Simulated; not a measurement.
**C2H5AlF2O: single points with varied inputs**

How do the results and run time of C2H5AlF2O respond when the settings are drawn wide?

Computed with an electronic-structure code, Gaussian basis. Level: the settings change from run to run.

### 1 The relaxed structure

The geometry comes from an earlier relaxation with PBE0-D4 in a triple-zeta def2 set; it is a stationary point, not always the lowest conformer.

SMILES `CC[O][Al]([F])[F]`, 11 atoms, charge 0, spin multiplicity 1.

Atoms are counted from 1 here; the program's logs count them from 0.

Bond lengths: C1–C2 1.512 Å, C1–H7 1.093 Å, C1–H8 1.094 Å, C1–H9 1.093 Å, C2–O3 1.406 Å, C2–H10 1.097 Å, C2–H11 1.095 Å, O3–Al4 1.662 Å, Al4–F5 1.635 Å, Al4–F6 1.640 Å. Angles: C2–C1–H7 110.5°, C2–C1–H8 111.0°, C2–C1–H9 110.6°, H7–C1–H8 108.0°, H7–C1–H9 108.0°, H8–C1–H9 108.6°, C1–C2–O3 112.6°, C1–C2–H10 110.0°, C1–C2–H11 110.1°, O3–C2–H10 109.4°, O3–C2–H11 107.4°, H10–C2–H11 107.1°, C2–O3–Al4 138.0°, O3–Al4–F5 119.3°, O3–Al4–F6 123.0°, F5–Al4–F6 117.7°.

### 2 r2SCAN0/cc-pVTZ-DK

Set apart from the defaults: the search for lower states set to light.

in.yaml reads:

```yaml
crystal:
  periodic: [false, false, false]
  atoms:
    - {symbol: C, position_ang: [0.351203, -0.773167, 1.119552]}
    - {symbol: C, position_ang: [0.295152, -0.952595, -0.380588]}
    - {symbol: O, position_ang: [0.234743, 0.271520, -1.069706]}
    - {symbol: Al, position_ang: [-0.575342, 1.717585, -0.950155]}
    - {symbol: F, position_ang: [-0.209773, 2.926759, -1.987737]}
    - {symbol: F, position_ang: [-1.748929, 1.995755, 0.161054]}
    - {symbol: H, position_ang: [0.418646, -1.742875, 1.619077]}
    - {symbol: H, position_ang: [-0.544808, -0.265625, 1.487725]}
    - {symbol: H, position_ang: [1.227313, -0.184882, 1.404593]}
    - {symbol: H, position_ang: [-0.570658, -1.567628, -0.653404]}
    - {symbol: H, position_ang: [1.187953, -1.481745, -0.729712]}
basis:
  gaussian: {orbitals: cc-pVTZ-DK}
hamiltonian: {xc: {name: r2SCAN0}}
scf: {lower_state_search: light}
```

Run with:

```
$ dft run in.yaml --threads 4 --pin off --events-out ev --progress --plain --max-ram 10444MiB
```

Log:

```text
Functional definition: r2SCAN0
  name "r2SCAN0"
  cite "Bursch, Neugebauer, Ehlert & Grimme, J. Chem. Phys. 156, 134105 (2022) doi:10.1063/5.0086040"
  cite "Furness, Kaplan, Ning, Perdew & Sun, J. Phys. Chem. Lett. 11, 8208 (2020) doi:10.1021/acs.jpclett.0c02405"
  cite "Furness, Kaplan, Ning, Perdew & Sun, J. Phys. Chem. Lett. 11, 9248 (2020) doi:10.1021/acs.jpclett.0c03077"
  parent r2scan
  parameter a = 0.25
  parameter k0 = 0.174
  parameter k1 = 0.065
  parameter a1 = 4.9479
  exchange = (1 - a)*r2scan_x(k0 = k0, k1 = k1, a1 = a1) + a*exact_x
  correlation = r2scan_c
1394 factors; their error is unknown
mean field evaluation 1: about -16245.4040 eV, gradient 7.5e1 eV
mean field evaluation 2: about -16237.8903 eV, gradient 1.0e2 eV
mean field evaluation 4: about -16254.9671 eV, gradient 3.9e0 eV
mean field evaluation 8: about -16255.0333 eV, gradient 3.7e-1 eV
mean field evaluation 16: about -16255.0335 eV, gradient 1.3e-5 eV
mean field -16255.03348931 eV, -597.3614626748 hartree, gradient 1.3e-5 eV, S^2 0.000000; 0 other end points of the search recorded, 0 dependent functions left out
reference -16255.03350244 eV, -597.3614631574 hartree; 28, 28 occupied and 226, 226 virtual orbitals, 1394 factors
Total energy: -16255.03350244 eV, -597.3614631574 hartree
Relativity: scalar
```

Run time: 3.7 s. Hardware: 4 threads of AMD EPYC 7B13, shared host; peak memory 0.54 GiB.

### 3 PBE0/def2-SVPD

Options: charge -1, multiplicity 2, coordinates scaled by 1.05, D3(BJ) dispersion.

in.yaml reads:

```yaml
crystal:
  periodic: [false, false, false]
  atoms:
    - {symbol: C, position_ang: [0.368763, -0.811825, 1.175530]}
    - {symbol: C, position_ang: [0.309909, -1.000225, -0.399618]}
    - {symbol: O, position_ang: [0.246480, 0.285096, -1.123191]}
    - {symbol: Al, position_ang: [-0.604109, 1.803465, -0.997663]}
    - {symbol: F, position_ang: [-0.220261, 3.073096, -2.087124]}
    - {symbol: F, position_ang: [-1.836376, 2.095543, 0.169107]}
    - {symbol: H, position_ang: [0.439578, -1.830019, 1.700031]}
    - {symbol: H, position_ang: [-0.572048, -0.278906, 1.562112]}
    - {symbol: H, position_ang: [1.288678, -0.194126, 1.474822]}
    - {symbol: H, position_ang: [-0.599191, -1.646009, -0.686075]}
    - {symbol: H, position_ang: [1.247350, -1.555832, -0.766198]}
basis:
  gaussian: {orbitals: def2-SVPD}
total_charge: -1
magnetization: {spin_polarized: true, initial_magnetization: 1}
hamiltonian: {xc: {name: PBE0}, dispersion: d3bj}
output: {forces: true}
```

The command is unchanged.

Log:

```text
Functional definition: PBE0
  name "PBE0"
  cite "Adamo & Barone, J. Chem. Phys. 110, 6158 (1999) doi:10.1063/1.478522"
  cite "Perdew, Burke & Ernzerhof, Phys. Rev. Lett. 77, 3865 (1996) doi:10.1103/PhysRevLett.77.3865"
  parent pbe
  parameter a = 0.25
  parameter kappa = 0.804
  parameter beta = 0.06672455060314922
  exchange = (1 - a)*pbe_x(kappa = kappa, mu = beta*pi^2/3) + a*exact_x
  correlation = pbe_c(beta = beta)
1458 factors; their error is unknown
mean field evaluation 1: about -16212.9284 eV, gradient 2.9e1 eV
mean field evaluation 2: about -16208.0274 eV, gradient 4.7e1 eV
mean field evaluation 4: about -16216.3231 eV, gradient 2.3e0 eV
mean field evaluation 8: about -16216.3429 eV, gradient 5.6e-2 eV
mean field evaluation 16: about -16216.4178 eV, gradient 4.5e-4 eV
mean field -16216.41781462 eV, -595.9423628043 hartree, gradient 5.0e-5 eV, S^2 0.751975; 0 other end points of the search recorded, 0 dependent functions left out
the calculation of the forces begins
reference -16216.41786283 eV, -595.9423645760 hartree; 29, 28 occupied and 144, 145 virtual orbitals, 1458 factors
Total energy: -16216.57820470 eV, -595.9482570311 hartree
Atom 0 at     0.368763    -0.811825     1.175530 Å, force    -0.007022     0.015180    -0.193468 eV/Å
Atom 1 at     0.309909    -1.000225    -0.399618 Å, force    -0.123496     1.161179    -0.278594 eV/Å
Atom 2 at     0.246480     0.285096    -1.123191 Å, force     0.256039    -2.240948     1.252196 eV/Å
Atom 3 at    -0.604109     1.803465    -0.997663 Å, force    -0.160655     0.056453    -0.038166 eV/Å
Atom 4 at    -0.220261     3.073096    -2.087124 Å, force     0.015019    -0.160365     0.090726 eV/Å
Atom 5 at    -1.836376     2.095543     0.169107 Å, force     0.131357    -0.087904    -0.024737 eV/Å
Atom 6 at     0.439578    -1.830019     1.700031 Å, force    -0.080895     1.065053    -0.631950 eV/Å
Atom 7 at    -0.572048    -0.278906     1.562112 Å, force     1.225976    -0.619159    -0.578865 eV/Å
Atom 8 at     1.288678    -0.194126     1.474822 Å, force    -1.202693    -0.720469    -0.440372 eV/Å
Atom 9 at    -0.599191    -1.646009    -0.686075 Å, force     1.050914     0.821628     0.380888 eV/Å
Atom 10 at     1.247350    -1.555832    -0.766198 Å, force    -1.104543     0.709352     0.462341 eV/Å
Dipole moment:     0.368408    -1.099220     0.546556 e Å
```

Run time: 4.4 s. Hardware: 4 threads of AMD EPYC 7B13, shared host; peak memory 0.62 GiB.

Largest force 2.580 eV/Å, ⟨S²⟩ 0.752.

### 4 wB97/def2-SVPD

Set apart from the defaults: density fitting with cc-pVTZ-jkfit.

in.yaml reads:

```yaml
crystal:
  periodic: [false, false, false]
  atoms:
    - {symbol: C, position_ang: [0.351203, -0.773167, 1.119552]}
    - {symbol: C, position_ang: [0.295152, -0.952595, -0.380588]}
    - {symbol: O, position_ang: [0.234743, 0.271520, -1.069706]}
    - {symbol: Al, position_ang: [-0.575342, 1.717585, -0.950155]}
    - {symbol: F, position_ang: [-0.209773, 2.926759, -1.987737]}
    - {symbol: F, position_ang: [-1.748929, 1.995755, 0.161054]}
    - {symbol: H, position_ang: [0.418646, -1.742875, 1.619077]}
    - {symbol: H, position_ang: [-0.544808, -0.265625, 1.487725]}
    - {symbol: H, position_ang: [1.227313, -0.184882, 1.404593]}
    - {symbol: H, position_ang: [-0.570658, -1.567628, -0.653404]}
    - {symbol: H, position_ang: [1.187953, -1.481745, -0.729712]}
basis:
  gaussian: {orbitals: def2-SVPD, fitting: {mean_field: cc-pVTZ-jkfit}}
hamiltonian: {xc: {name: wB97}}
```

Launched as before.

Log:

```text
Functional definition: wB97
  name "wB97"
  cite "Chai & Head-Gordon, J. Chem. Phys. 128, 084106 (2008) doi:10.1063/1.2834918"
  cite "Becke, J. Chem. Phys. 107, 8554 (1997) doi:10.1063/1.475007"
  parameter omega = 0.4/bohr
  parameter cx1 = 1.13116
  parameter cx2 = -2.74915
  parameter cx3 = 12.0900
  parameter cx4 = -5.71642
  parameter css1 = -2.55352
  parameter css2 = 11.8926
  parameter css3 = -26.9452
  parameter css4 = 17.0927
  parameter cos1 = 3.99051
  parameter cos2 = -17.0066
  parameter cos3 = 1.07292
  parameter cos4 = 8.88211
  # The coefficients of nought are those of the uniform gas.
  exchange = spin_sum(e_x_unif_sr(omega)*poly(b97_u_x, 1, cx1, cx2, cx3, cx4)) + exact_x_lr(omega)
  correlation = spin_sum(e_c_pw_same_spin*poly(b97_u_same, 1, css1, css2, css3, css4))
      + integral(e_c_pw_opposite_spin*poly(b97_u_opposite, 1, cos1, cos2, cos3, cos4))
666 factors; integrals over basis functions are off by at most 2.0e-1 eV
666 factors; integrals over basis functions are off by at most 1.1e-3 eV
mean field evaluation 1: about -16221.5140 eV, gradient 6.3e1 eV
mean field evaluation 2: about -16221.2974 eV, gradient 6.9e1 eV
mean field evaluation 4: about -16228.3971 eV, gradient 1.7e0 eV
mean field evaluation 8: about -16228.4059 eV, gradient 3.1e-2 eV
mean field evaluation 16: about -16228.4059 eV, gradient 3.5e-5 eV
mean field -16228.40592811 eV, -596.3829178496 hartree, gradient 3.5e-5 eV, S^2 0.000000; 0 other end points of the search recorded, 0 dependent functions left out
reference -16228.40591456 eV, -596.3829173516 hartree; 28, 28 occupied and 145, 145 virtual orbitals, 666 factors
Total energy: -16228.40591456 eV, -596.3829173516 hartree
```

Wall time 3.4 s (4 threads of AMD EPYC 7B13, shared host); peak memory 0.47 GiB.

### 5 B3LYP5/aug-pcseg-2

in.yaml, as its differences from that of step 4:

```diff
@@ -15,3 +15,3 @@
 basis:
-  gaussian: {orbitals: def2-SVPD, fitting: {mean_field: cc-pVTZ-jkfit}}
-hamiltonian: {xc: {name: wB97}}
+  gaussian: {orbitals: aug-pcseg-2}
+hamiltonian: {xc: {name: B3LYP5}}
```

Launched as before.

Log:

```text
Functional definition: B3LYP5
  name "B3LYP5"
  cite "Stephens, Devlin, Chabalowski & Frisch, J. Phys. Chem. 98, 11623 (1994) doi:10.1021/j100096a001"
  cite "Becke, Phys. Rev. A 38, 3098 (1988) doi:10.1103/PhysRevA.38.3098"
  cite "Lee, Yang & Parr, Phys. Rev. B 37, 785 (1988) doi:10.1103/PhysRevB.37.785"
  cite "Vosko, Wilk & Nusair, Can. J. Phys. 58, 1200 (1980) doi:10.1139/p80-159"
  parameter a0 = 0.2
  parameter ax = 0.72
  parameter ac = 0.81
  exchange = (1 - a0 - ax)*slater_x + ax*b88_x + a0*exact_x
  correlation = (1 - ac)*vwn5_c + ac*lyp_c
1640 factors; their error is unknown
mean field evaluation 1: about -16223.6573 eV, gradient 9.1e1 eV
mean field evaluation 2: about -16194.6571 eV, gradient 1.5e2 eV
mean field evaluation 4: about -16238.4282 eV, gradient 9.6e0 eV
mean field evaluation 8: about -16238.5732 eV, gradient 1.6e-1 eV
mean field evaluation 16: about -16238.5802 eV, gradient 2.9e-4 eV
mean field -16238.58022378 eV, -596.7568163190 hartree, gradient 3.0e-5 eV, S^2 0.000000; 0 other end points of the search recorded, 0 dependent functions left out
reference -16238.58055911 eV, -596.7568286422 hartree; 28, 28 occupied and 367, 367 virtual orbitals, 1640 factors
Total energy: -16238.58055911 eV, -596.7568286422 hartree
```

It took 6 s on 4 threads of AMD EPYC 7B13, shared host; peak memory 1.1 GiB.

### 6 r2SCAN0/STO-3G

Options: D3(BJ) dispersion, the search for lower states set to off.

in.yaml, as its differences from that of step 5:

```diff
@@ -15,3 +15,4 @@
 basis:
-  gaussian: {orbitals: aug-pcseg-2}
-hamiltonian: {xc: {name: B3LYP5}}
+  gaussian: {orbitals: STO-3G}
+hamiltonian: {xc: {name: r2SCAN0}, dispersion: d3bj}
+scf: {lower_state_search: off}
```

Launched as before.

Log:

```text
Warning: the engine holds no damping parameters fitted to this dispersion correction and functional, so the run takes those fitted to r2scan0 beside the three-body term, which d3bj leaves out (hamiltonian.dispersion, under Limitations)
Functional definition: r2SCAN0
  name "r2SCAN0"
  cite "Bursch, Neugebauer, Ehlert & Grimme, J. Chem. Phys. 156, 134105 (2022) doi:10.1063/5.0086040"
  cite "Furness, Kaplan, Ning, Perdew & Sun, J. Phys. Chem. Lett. 11, 8208 (2020) doi:10.1021/acs.jpclett.0c02405"
  cite "Furness, Kaplan, Ning, Perdew & Sun, J. Phys. Chem. Lett. 11, 9248 (2020) doi:10.1021/acs.jpclett.0c03077"
  parent r2scan
  parameter a = 0.25
  parameter k0 = 0.174
  parameter k1 = 0.065
  parameter a1 = 4.9479
  exchange = (1 - a)*r2scan_x(k0 = k0, k1 = k1, a1 = a1) + a*exact_x
  correlation = r2scan_c
these checks for a lower state are left out or cut short: stability, starts, cluster_reference, orbital_swaps, neighbouring_geometries, increment
528 factors; integrals over basis functions are off by at most 4.4e-5 eV
mean field evaluation 1: about -16016.0004 eV, gradient 3.1e1 eV
mean field evaluation 2: about -16016.9388 eV, gradient 2.9e1 eV
mean field evaluation 4: about -16019.5063 eV, gradient 7.3e-1 eV
mean field evaluation 8: about -16019.4720 eV, gradient 1.3e-2 eV
mean field evaluation 16: about -16019.4720 eV, gradient 1.8e-6 eV
mean field -16019.47198083 eV, -588.7047369074 hartree, gradient 1.8e-6 eV, S^2 0.000000; 0 other end points of the search recorded, 0 dependent functions left out
reference -16019.47198541 eV, -588.7047370756 hartree; 28, 28 occupied and 11, 11 virtual orbitals, 528 factors
Total energy: -16019.53477177 eV, -588.7070444319 hartree
Checks for a lower state left out: stability, starts, cluster_reference, orbital_swaps, neighbouring_geometries, increment
```

It took 0.6 s on 4 threads of AMD EPYC 7B13, shared host; peak memory 0.47 GiB.

[end of part 1 of 2]
